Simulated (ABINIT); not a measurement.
# Nb2CN (R-3m) in ABINIT: equation of state

How stiff is Nb2CN in PBEsol, and what volume does it want? The cell is scaled to several volumes.

Program: ABINIT 10.8.3 (patched build). These are calculated values, not measurements. Logs are shortened: lines on timing, memory, paths and dates and some standing lists are left out, and cuts for length are marked. The log counts tension as positive stress, the text compression.

## 1. The crystal as given

It takes space group R-3m (No. 166, trigonal). The conventional cell has a = 3.177 Å, b = 3.177 Å, c = 15.570 Å, α = 90.00°, β = 90.00°, γ = 120.00°. Nb (site symmetry 3m) is surrounded by 3 C at 2.19 Å and 3 N at 2.31 Å. N (site symmetry -3m) is surrounded by 6 Nb at 2.31 Å. Around C (site symmetry -3m) lie 6 Nb at 2.19 Å.

The cell comes from a database or a generator and needn't be the stable form of this composition.

## 2. Equation of state, PBEsol

File run.abi:

```
ndtset 7
scalecart1 3*0.9795861087
scalecart2 3*0.9864848297
scalecart3 3*0.9932883884
scalecart4 3*1.0000000000
scalecart5 3*1.0066227096
scalecart6 3*1.0131594038
scalecart7 3*1.0196128224

pp_dirpath "./"
pseudos "Nb.upf, N.upf, C.upf"

acell 3*1.0 Angstrom
rprim
     1.5884150164     0.9170718373     5.1899650996
    -1.5884150164     0.9170718373     5.1899650996
     0.0000000000    -1.8341436746     5.1899650996
ntypat 3
znucl 41 7 6
natom 4
typat 1 1 2 3
xred
     0.2565960000     0.2565960000     0.2565960000
     0.7434040000     0.7434040000     0.7434040000
     0.5000000000     0.5000000000     0.5000000000
     0.0000000000     0.0000000000     0.0000000000

ecut 1142.878222 eV

kptopt 1
ngkpt 10 10 10
nshiftk 1
shiftk 0.0 0.0 0.0

ixc -116133

nband 22
occopt 3
tsmear 0.00183747

nstep 100
tolvrs 1.0e-10

iomode 3
prtwf 0
prtden 0
prteig 0
prtebands 0
enunit 1
```

Potentials or basis: PseudoDojo NC SR PBEsol v0.4.1 standard.

Launch:

```console
mpirun --bind-to none -np 4 abinit run.abi > log 2>&1
```

run.abo:

```text
.Version 10.8.3 of ABINIT
 DATASET    1 : space group R-3 m (#166); Bravais hR (rhombohedral)
================================================================================
 Values of the parameters that define the memory need for DATASET  1.
     intxc =       0    ionmov =       0      iscf =       7    lmnmax =       6
     lnmax =       6     mgfft =      60  mpssoang =       3    mqgrid =    3001
     natom =       4  nloc_mem =       1    nspden =       1   nspinor =       1
    nsppol =       1      nsym =      12    n1xccc =    2501    ntypat =       3
    occopt =       3   xclevel =       2
       mpw =        3763          nfft =      216000          nkpt =         116
================================================================================
================================================================================
[... 61 lines left out ...]
 DATASET    7 : space group R-3 m (#166); Bravais hR (rhombohedral)
================================================================================
 Values of the parameters that define the memory need for DATASET  7.
     intxc =       0    ionmov =       0      iscf =       7    lmnmax =       6
     lnmax =       6     mgfft =      64  mpssoang =       3    mqgrid =    3001
     natom =       4  nloc_mem =       1    nspden =       1   nspinor =       1
    nsppol =       1      nsym =      12    n1xccc =    2501    ntypat =       3
    occopt =       3   xclevel =       2
       mpw =        4246          nfft =      262144          nkpt =         116
================================================================================
================================================================================

--------------------------------------------------------------------------------
------------- Echo of variables that govern the present computation ------------
--------------------------------------------------------------------------------
 -outvars: echo values of preprocessed input variables --------
            acell      1.8897261259E+00  1.8897261259E+00  1.8897261259E+00 Bohr
              amu      9.29063800E+01  1.40067400E+01  1.20110000E+01
             ecut      4.20000000E+01 Hartree
           enunit           1
                       outvar_i_n : Printing only first  50 k-points.
              ixc     -116133
           jdtset        1    2    3    4    5    6    7
                       outvar_i_n : Printing only first  50 k-points.
         kptrlatt       10    0    0      0   10    0      0    0   10
          kptrlen1     5.88078721E+01
          kptrlen2     5.92220257E+01
          kptrlen3     5.96304663E+01
          kptrlen4     6.00333871E+01
          kptrlen5     6.04309708E+01
          kptrlen6     6.08233907E+01
          kptrlen7     6.12108113E+01
            natom           4
            nband          22
           ndtset           7
            ngfft1         60      60      60
            ngfft2         60      60      60
            ngfft3         64      64      64
[... 103 lines left out ...]

 chkinp: Checking input parameters for consistency, jdtset=   1.

 chkinp: Checking input parameters for consistency, jdtset=   2.
[... 29 lines left out ...]
 getcut: wavevector=  0.0000  0.0000  0.0000  ngfft=  60  60  60
         ecut(hartree)=     42.000   => boxcut(ratio)=   2.01837

--- Pseudopotential description ------------------------------------------------
- pspini: atom type   1  psp file is ./Nb.upf
12 -116133 2 -1 1660                          pspcod,pspxc,lmax,lloc,mmax
     nproj     2     2     2

- pspini: atom type   2  psp file is ./N.upf
12 -116133 1 -1 1058                          pspcod,pspxc,lmax,lloc,mmax
     nproj     2     2     0

- pspini: atom type   3  psp file is ./C.upf
12 -116133 1 -1 1248                          pspcod,pspxc,lmax,lloc,mmax
     nproj     2     2     0

   1.43322395E+03                                ecore*ucvol(ha*bohr**3)
--------------------------------------------------------------------------------

================================================================================

--- !BeginCycle
iteration_state: {dtset: 1, }
solver: {iscf: 7, nstep: 100, nline: 4, wfoptalg: 0, }
tolerances: {tolvrs: 1.00E-10, }
...
[... 1123 lines left out ...]
-Cartesian components of stress tensor (GPa)         [Pressure= -2.5961E+01 GPa]
- sigma(1 1)=  2.60634571E+01  sigma(3 2)=  0.00000000E+00
- sigma(2 2)=  2.60634571E+01  sigma(3 1)=  0.00000000E+00
- sigma(3 3)=  2.57550601E+01  sigma(2 1)=  0.00000000E+00

== END DATASET(S) ==============================================================
================================================================================

 -outvars: echo values of variables after computation  --------
            acell      1.8897261259E+00  1.8897261259E+00  1.8897261259E+00 Bohr
           etotal1    -1.4098114094E+02
           etotal2    -1.4098180240E+02
           etotal3    -1.4098107325E+02
           etotal4    -1.4097909890E+02
           etotal5    -1.4097600941E+02
           etotal6    -1.4097192165E+02
           etotal7    -1.4096694112E+02
            fcart1    -3.9459253879E-18  1.0760490887E-18 -1.1012740265E-02
                       4.0614729691E-19 -2.8107725647E-18  1.1012740265E-02
                       1.7698890455E-18  8.6736173799E-19 -0.0000000000E+00
                       1.7698890455E-18  8.6736173799E-19 -0.0000000000E+00
            fcart2     4.0293959089E-18  3.3210403598E-18 -7.7830666833E-03
                      -1.9903596415E-18 -3.3210403598E-18  7.7830666833E-03
                      -1.0195181337E-18 -0.0000000000E+00 -0.0000000000E+00
                      -1.0195181337E-18 -0.0000000000E+00 -0.0000000000E+00
            fcart3     2.3366103356E-18  1.1416323213E-18 -4.7769989528E-03
                      -2.3366103356E-18 -1.1416323213E-18  4.7769989528E-03
[... 66 lines left out ...]
                       5.0283369890E-17  3.0099225793E-16  1.1574722445E+01
                       0.0000000000E+00  0.0000000000E+00  7.7849476494E+00
                       0.0000000000E+00  0.0000000000E+00  0.0000000000E+00
           xangst5     1.4451014760E-17  2.1704729297E-17  4.0216317237E+00
                       2.8056733375E-16  9.5796215353E-17  1.1651378470E+01
                       0.0000000000E+00  0.0000000000E+00  7.8365050969E+00
                       0.0000000000E+00  0.0000000000E+00  0.0000000000E+00
           xangst6    -9.3937504368E-17 -5.9732261533E-17  4.0477469469E+00
                       2.7018892134E-16  4.5386574098E-17  1.1727038891E+01
                       0.0000000000E+00  0.0000000000E+00  7.8873929191E+00
                       0.0000000000E+00  0.0000000000E+00  0.0000000000E+00
           xangst7    -5.9962442963E-18 -4.7339638212E-18  4.0735294697E+00
                       3.7149873802E-17  1.0854627861E-16  1.1801735420E+01
                      -5.5193685640E-17  2.7377259729E-17  7.9376324450E+00
                       0.0000000000E+00  0.0000000000E+00  0.0000000000E+00
             xred      2.5659600000E-01  2.5659600000E-01  2.5659600000E-01
                       7.4340400000E-01  7.4340400000E-01  7.4340400000E-01
                       5.0000000000E-01  5.0000000000E-01  5.0000000000E-01
                       0.0000000000E+00  0.0000000000E+00  0.0000000000E+00
 Calculation completed.
```

Wall time 27 min (4 MPI ranks of Arm Neoverse V2, shared host); peak memory 0.84 GiB.

What came out:

- Equilibrium volume: 10.88 Å³/atom
- Bulk modulus at fixed shape and positions: 322 GPa
- Pressure derivative of the bulk modulus: 4.3

Energy against volume, from the lowest point:
| volume (Å³/atom) | energy (meV/atom) |
| --- | --- |
| 10.660 | 4.50 |
| 10.887 | 0.00 |
| 11.113 | 4.96 |
| 11.340 | 18.39 |
| 11.567 | 39.41 |
| 11.794 | 67.22 |
| 12.021 | 101.10 |

Caveat: pressures at fixed basis lie under the slope of the energies; the cell was scaled at fixed shape and fractional positions, which overstates the stiffness of a crystal with free parameters, most of all of layers and chains.
